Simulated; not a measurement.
# H₃ (doublet): correlated methods under varied settings at distance H1–H2 along a hydrogen transfer = 0.971 Å

Aim: run H₃ (doublet) at one geometry under a spread of methods and options, and see what each costs and gives.

The runs use an electronic-structure code, Gaussian basis; the settings change from run to run.

4 further runs of the same task are left out: 4 that didn't finish.

### 1 The geometry

The geometry derives from fragments relaxed apart (PBE0/def2-TZVP) and kept rigid, so it is no stationary point. A hydrogen atom is moved between rigid fragments.

3 atoms, charge 0, spin multiplicity 2.

Atoms are counted from 1 here; the program's logs count them from 0.

No contacts short enough for the rule that draws bonds.

### 2 BCCD on ROHF/pcseg-2

The input, in.yaml:

```yaml
crystal:
  periodic: [false, false, false]
  atoms:
    - {symbol: H, position_ang: [0.000000, 0.000000, -0.952333]}
    - {symbol: H, position_ang: [0.000000, 0.000000, 0.018667]}
    - {symbol: H, position_ang: [0.000000, 0.000000, 0.933667]}
basis:
  gaussian: {orbitals: pcseg-2}
magnetization: {spin_polarized: false, initial_magnetization: 1}
correlation: {method: bccd, electrons: valence, diis_vectors: 12}
```

The run is started by

```sh
$ dft run in.yaml --threads 1 --pin off --events-out ev --progress --plain --max-ram 2393MiB
```

The program printed:

```text
Functional definition: HF
  name "HF"
  cite "Fock, Z. Phys. 61, 126 (1930) doi:10.1007/BF01340294"
  parent pbe
  exchange = exact_x
  correlation = 0
219 factors; integrals over basis functions are off by at most 1.3e-3 eV
mean field evaluation 1: about -43.1803 eV, gradient 5.2e0 eV
mean field evaluation 2: about -43.1766 eV, gradient 5.2e0 eV
mean field evaluation 4: about -43.3861 eV, gradient 3.1e-1 eV
mean field evaluation 8: about -43.3904 eV, gradient 7.1e-2 eV
mean field evaluation 16: about -43.3853 eV, gradient 3.0e-1 eV
mean field -43.39069706 eV, -1.5945787058 hartree, gradient 5.4e-6 eV, S^2 0.750000; 0 other end points of the search recorded, 0 dependent functions left out
reference -43.39069706 eV, -1.5945787058 hartree; 2, 1 occupied and 40, 41 virtual orbitals, 219 factors
second order -1.20283902 eV of doubles, -0.14008495 eV of singles
cycle   1  -1.57088811 eV  change   -2.2e-1 eV  update   3.8e-2
cycle   2  -1.65698066 eV  change   -8.6e-2 eV  update   1.5e-2
cycle   3  -1.66046543 eV  change   -3.5e-3 eV  update   5.3e-3
cycle   4  -1.66250666 eV  change   -2.0e-3 eV  update   2.4e-3
cycle   5  -1.66230845 eV  change    2.0e-4 eV  update   8.6e-4
cycle   6  -1.66223232 eV  change    7.6e-5 eV  update   2.0e-4
cycle   7  -1.66214267 eV  change    9.0e-5 eV  update   7.6e-5
cycle   8  -1.66206300 eV  change    8.0e-5 eV  update   2.2e-5
cycle   9  -1.66205979 eV  change    3.2e-6 eV  update   5.2e-6
cycle  10  -1.66205954 eV  change    2.5e-7 eV  update   1.3e-6
Total energy: -45.05275660 eV, -1.6556582673 hartree
```

It took 0.48 s on 1 thread of Arm Neoverse V1, shared host.

From the report: correlation -1.6621 eV; largest double amplitude 0.07.

### 3 NEVPT2(1,6)/aug-cc-pVDZ

in.yaml: that of step 2 with these lines changed.

```diff
@@ -7,4 +7,4 @@
 basis:
-  gaussian: {orbitals: pcseg-2}
+  gaussian: {orbitals: aug-cc-pVDZ}
 magnetization: {spin_polarized: false, initial_magnetization: 1}
-correlation: {method: bccd, electrons: valence, diis_vectors: 12}
+correlation: {method: sc_nevpt2, electrons: outside_noble_gas, active_space: {window: {electrons: 1, orbitals: 6}}}
```

The command is unchanged.

The program printed:

```text
Functional definition: HF
  name "HF"
  cite "Fock, Z. Phys. 61, 126 (1930) doi:10.1007/BF01340294"
  parent pbe
  exchange = exact_x
  correlation = 0
251 factors; integrals over basis functions are off by at most 9.1e-4 eV
mean field evaluation 1: about -43.0764 eV, gradient 5.3e0 eV
mean field evaluation 2: about -43.0765 eV, gradient 5.3e0 eV
mean field evaluation 4: about -43.2888 eV, gradient 3.2e-1 eV
mean field evaluation 8: about -43.2944 eV, gradient 1.2e-2 eV
mean field -43.29438878 eV, -1.5910394416 hartree, gradient 1.0e-6 eV, S^2 0.750000; 0 other end points of the search recorded, 0 dependent functions left out
reference -43.29438878 eV, -1.5910394416 hartree; 2, 1 occupied and 25, 26 virtual orbitals, 251 factors
state -43.29438878 eV, -1.5910394416 hartree
state -43.29438878 eV, -1.5910394416 hartree; corrected -44.58022829 eV, -1.6382931720 hartree
WARN: 5 active orbitals are nearly empty or full. The corrections depend on them more than the energy does, and are more stable in an active space without them
Total energy: -44.58022829 eV, -1.6382931720 hartree
```

Run time: 0.12 s. Hardware: 1 thread of Arm Neoverse V1, shared host.

From the report: 4 determinants; active occupations 1.00, 0.00, 0.00, 0.00, 0.00, 0.00. The report marks this result as in doubt.

### 4 CCSDT on UHF/6-31++G**

The input, in.yaml:

```yaml
crystal:
  periodic: [false, false, false]
  atoms:
    - {symbol: H, position_ang: [0.000000, 0.000000, -0.952333]}
    - {symbol: H, position_ang: [0.000000, 0.000000, 0.018667]}
    - {symbol: H, position_ang: [0.000000, 0.000000, 0.933667]}
basis:
  gaussian: {orbitals: "6-31++G**"}
magnetization: {spin_polarized: true, initial_magnetization: 1}
correlation: {method: ccsdt, electrons: outside_noble_gas}
```

Same command.

The program printed:

```text
Functional definition: HF
  name "HF"
  cite "Fock, Z. Phys. 61, 126 (1930) doi:10.1007/BF01340294"
  parent pbe
  exchange = exact_x
  correlation = 0
252 factors; integrals over basis functions are off by at most 1.3e-7 eV
mean field evaluation 1: about -43.1654 eV, gradient 5.5e0 eV
mean field evaluation 2: about -43.1644 eV, gradient 5.5e0 eV
mean field evaluation 4: about -43.5821 eV, gradient 7.6e-1 eV
mean field evaluation 8: about -43.5914 eV, gradient 2.5e-6 eV
mean field evaluation 16: about -43.5914 eV, gradient 7.7e-3 eV
mean field -43.59144932 eV, -1.6019562150 hartree, gradient 2.8e-6 eV, S^2 0.786853; 1 other end points of the search recorded, 0 dependent functions left out
reference -43.59144932 eV, -1.6019562150 hartree; 2, 1 occupied and 16, 17 virtual orbitals, 252 factors
second order -0.82815888 eV of doubles, -0.00000000 eV of singles
cycle   1  -1.00193845 eV  change   -1.7e-1 eV  update   3.7e-2
cycle   2  -1.13442193 eV  change   -1.3e-1 eV  update   2.1e-2
cycle   3  -1.14480125 eV  change   -1.0e-2 eV  update   5.9e-3
cycle   4  -1.14655009 eV  change   -1.7e-3 eV  update   1.2e-3
cycle   5  -1.14646933 eV  change    8.1e-5 eV  update   4.9e-4
cycle   6  -1.14646370 eV  change    5.6e-6 eV  update   1.8e-4
cycle   7  -1.14655485 eV  change   -9.1e-5 eV  update   6.5e-5
cycle   8  -1.14652356 eV  change    3.1e-5 eV  update   2.1e-5
cycle   9  -1.14651752 eV  change    6.0e-6 eV  update   7.9e-6
cycle  10  -1.14652022 eV  change   -2.7e-6 eV  update   2.6e-6
cycle  11  -1.14652167 eV  change   -1.5e-6 eV  update   1.1e-6
cycle  12  -1.14652098 eV  change    6.9e-7 eV  update   2.9e-7
cycle  13  -1.14652093 eV  change    5.0e-8 eV  update   5.4e-8
Total energy: -44.73797025 eV, -1.6440900821 hartree
```

Run time: 0.51 s. Hardware: 1 thread of Arm Neoverse V1, shared host.

From the report: ⟨S²⟩ of the determinant 0.787 (pure doublet: 0.75); correlation -1.1465 eV; T1 0.021; largest double amplitude 0.07.

### 5 CCSD/def2-SVPD

in.yaml: that of step 4 with these lines changed.

```diff
@@ -7,4 +7,5 @@
 basis:
-  gaussian: {orbitals: "6-31++G**"}
+  gaussian: {orbitals: def2-SVPD}
 magnetization: {spin_polarized: true, initial_magnetization: 1}
-correlation: {method: ccsdt, electrons: outside_noble_gas}
+hamiltonian: {xc: {name: r2SCAN}}
+correlation: {method: ccsd, electrons: all, diis_vectors: 4}
```

The command is unchanged.

The program printed:

```text
Functional definition: r2SCAN
  name "r2SCAN"
  cite "Furness, Kaplan, Ning, Perdew & Sun, J. Phys. Chem. Lett. 11, 8208 (2020) doi:10.1021/acs.jpclett.0c02405"
  cite "Furness, Kaplan, Ning, Perdew & Sun, J. Phys. Chem. Lett. 11, 9248 (2020) doi:10.1021/acs.jpclett.0c03077"
  parent r2scan
  parameter k0 = 0.174
  parameter k1 = 0.065
  parameter a1 = 4.9479
  exchange = r2scan_x(k0 = k0, k1 = k1, a1 = a1)
  correlation = r2scan_c
239 factors; integrals over basis functions are off by at most 1.3e-3 eV
mean field evaluation 1: about -45.0283 eV, gradient 4.6e0 eV
mean field evaluation 2: about -45.0288 eV, gradient 4.6e0 eV
mean field evaluation 4: about -45.2537 eV, gradient 4.0e-1 eV
mean field evaluation 8: about -45.2557 eV, gradient 2.6e-3 eV
mean field -45.25574142 eV, -1.6631178216 hartree, gradient 4.8e-6 eV, S^2 0.762377; 0 other end points of the search recorded, 0 dependent functions left out
reference -43.50212881 eV, -1.5986737470 hartree; 2, 1 occupied and 22, 23 virtual orbitals, 239 factors
second order -0.99361458 eV of doubles, -0.04563302 eV of singles
cycle   1  -1.24165438 eV  change   -2.0e-1 eV  update   3.3e-2
cycle   2  -1.33433530 eV  change   -9.3e-2 eV  update   1.5e-2
cycle   3  -1.34417262 eV  change   -9.8e-3 eV  update   5.2e-3
cycle   4  -1.34502704 eV  change   -8.5e-4 eV  update   1.0e-3
cycle   5  -1.34486016 eV  change    1.7e-4 eV  update   2.7e-4
cycle   6  -1.34492053 eV  change   -6.0e-5 eV  update   7.0e-5
cycle   7  -1.34493706 eV  change   -1.7e-5 eV  update   3.1e-5
cycle   8  -1.34493899 eV  change   -1.9e-6 eV  update   1.5e-5
cycle   9  -1.34493095 eV  change    8.0e-6 eV  update   5.4e-6
cycle  10  -1.34492759 eV  change    3.4e-6 eV  update   2.1e-6
cycle  11  -1.34492631 eV  change    1.3e-6 eV  update   9.8e-7
Total energy: -44.84705512 eV, -1.6480988772 hartree
```

Wall time 0.66 s (1 thread of Arm Neoverse V1, shared host).

From the report: ⟨S²⟩ of the determinant 0.762 (pure doublet: 0.75); correlation -1.3449 eV; T1 0.008; largest double amplitude 0.06. The orbitals are Kohn-Sham ones, so correlation energy and T1 don't compare with those on Hartree-Fock orbitals.

### 6 All runs side by side

 † marks a result that the program doubts.

```csv
level,correlated,functions,energy (eV),time
BCCD on ROHF/pcseg-2,valence,42,-45.0528,0.48 s
"NEVPT2(1,6)/aug-cc-pVDZ †",outside noble gas,27,-44.5802,0.12 s
CCSDT on UHF/6-31++G**,outside noble gas,18,-44.7380,0.51 s
CCSD/def2-SVPD (on r2SCAN orbitals),all,24,-44.8471,0.66 s
```

### 7 What came out

```
quantity                                        value
    runs                                            4
quickest            NEVPT2(1,6)/aug-cc-pVDZ †, 0.12 s
 slowest  CCSD/def2-SVPD (on r2SCAN orbitals), 0.66 s
```

**Reading.** Total energies in different bases, with other cores or another treatment of relativity can't be set against each other. CCSD/def2-SVPD (on r2SCAN orbitals) took 6 times as long as NEVPT2(1,6)/aug-cc-pVDZ †; the jobs differ in more than the method.
